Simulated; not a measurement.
Set up this calculation, as the native input.

| Item | Value |
| --- | --- |
| Task | single point |
| Functional | PBEsol |
| Potentials or basis | built-in PAW |
| Cutoff | 420 eV (not typed: the program's choice for these potentials) |
| k mesh | 10 × 10 × 10 |
| Occupations | fermi-dirac, width 0.05 eV |
| Spin | no spin polarisation |

Crystal: ZrB.

```
CELL_PARAMETERS angstrom
0.00000 2.32500 2.32500
2.32500 0.00000 2.32500
2.32500 2.32500 0.00000
ATOMIC_POSITIONS crystal
Zr 0.00000 0.00000 0.00000
B 0.50000 0.50000 0.50000
```

These files were run (other wordings do the same):

input.yaml

```yaml
crystal:
  lattice:
    - [0.0, 2.325, 2.325]
    - [2.325, 0.0, 2.325]
    - [2.325, 2.325, 0.0]
  atoms:
    - { symbol: Zr, position: [0.0, 0.0, 0.0] }
    - { symbol: B, position: [0.5, 0.5, 0.5] }
hamiltonian:
  xc: pbesol
  pseudopotentials: { kind: paw }
kpoints:
  mp_grid: { grid: [10, 10, 10] }
scf:
  occupations: { method: fermi_dirac, width: 0.05 }
output:
  forces: true
  stress: true
  eigenvalues: true
```

Potentials or basis: built-in PAW.

The run is started by

```console
$ dft run input.yaml --threads 2 --pin off --max-ram 5632MiB --backend cpu --events-out ev --progress --plain --runs-dir out
```

It gave:

```
Pressure               : 29.2 GPa
Band gap on the k mesh : none (metal or under the smearing width)
```

Caveat: the pressure on the cell as given is tens of GPa; the PAW data sets come from PBE, with cores solved anew for the run's functional, which leaves a small shift of forces and pressure.

It took 0.67 s on 2 threads of Arm Neoverse V2, on a shared host, peak memory 0.28 GiB.
